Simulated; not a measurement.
Program: an electronic-structure code.

The input (input.yaml):

```yaml
accuracy: low
crystal:
  lattice:
    - [0.0, 4.1842, 4.1842]
    - [4.1842, 0.0, 4.1842]
    - [4.1842, 4.1842, 0.0]
  atoms:
    - { symbol: Mg, position: [-0.03866474, 0.01544172, -0.00760849] }
    - { symbol: O, position: [0.22853886, 0.26057534, 0.28459896] }
    - { symbol: Mg, position: [0.05184741, 0.00943714, 0.45403136] }
    - { symbol: O, position: [0.23428333, 0.26609919, 0.73469531] }
    - { symbol: Mg, position: [-0.01748338, 0.51008528, -0.01561146] }
    - { symbol: O, position: [0.18010599, 0.74047367, 0.27308063] }
    - { symbol: Mg, position: [-0.01843164, 0.5038095, 0.50486088] }
    - { symbol: O, position: [0.23999528, 0.7058175, 0.78088111] }
    - { symbol: Mg, position: [0.52201013, 0.0592766, 0.00529909] }
    - { symbol: O, position: [0.75522956, 0.21341072, 0.26003044] }
    - { symbol: Mg, position: [0.50068531, -0.00356061, 0.45464571] }
    - { symbol: O, position: [0.76276521, 0.242379, 0.70380637] }
    - { symbol: Mg, position: [0.53469422, 0.44236723, 0.03442918] }
    - { symbol: O, position: [0.76445215, 0.76028802, 0.26493762] }
    - { symbol: Mg, position: [0.52922418, 0.50567083, 0.47918275] }
    - { symbol: O, position: [0.75650982, 0.74031144, 0.71916994] }
    - { symbol: Mg, position: [0.37792973, 0.89123584, 0.90881358] }
basis:
  ecutwfc: 420.0
kpoints:
  mp_grid: { grid: [2, 2, 2] }
hamiltonian:
  xc: pbe
  pseudopotentials: { kind: paw, paw: { folder: soft_1 } }
scf:
  occupations: { method: fermi_dirac, width: 0.05 }
  lower_state_search: "off"
  max_iter: 69
md:
  timestep: 1
  n_steps: 25
  ensemble: nve
  temperature: 1680.0
  initial_velocities: maxwell_boltzmann
  seed: 482541
  dt: 0.5
```

Launched with:

```bash
$ dft run input.yaml --threads 1 --pin off --max-ram 3072MiB --backend cpu --events-out ev --progress --plain --runs-dir out
```

Question: What does the program answer?

Answer: The program refused the input.

```
Error: YAML parse error: error: line 43 column 3: unknown field `dt`, expected one of timestep, n_steps, ensemble, temperature, temperature_schedule, friction, pressure, stress_2d, fix_cell, beads, quantum_up_to, nose_hoover, initial_velocities, initial_site_velocities, seed, constraints, density_extrapolation, masses
  --> <input>:43:3
   |
41 |   initial_velocities: maxwell_boltzmann
42 |   seed: 482541
43 |   dt: 0.5
   |   ^ unknown field `dt`, expected one of timestep, n_steps, ensemble, temperature, temperature_schedule, friction, pressure, stress_2d, fix_cell, beads, quantum_up_to, nose_hoover, initial_velocities, initial_site_velocities, seed, constraints, density_extrapolation, masses
44 | checkpoint: { write: ck, compress: false, write_wavefunctions: fals…
```

The PBE dynamics run behind this (17 atoms in its input) lasted 0.03 s of wall time on one thread of Intel Xeon Platinum 8259CL (Skylake/Cascade Lake). The host was shared, and the program was a development build.
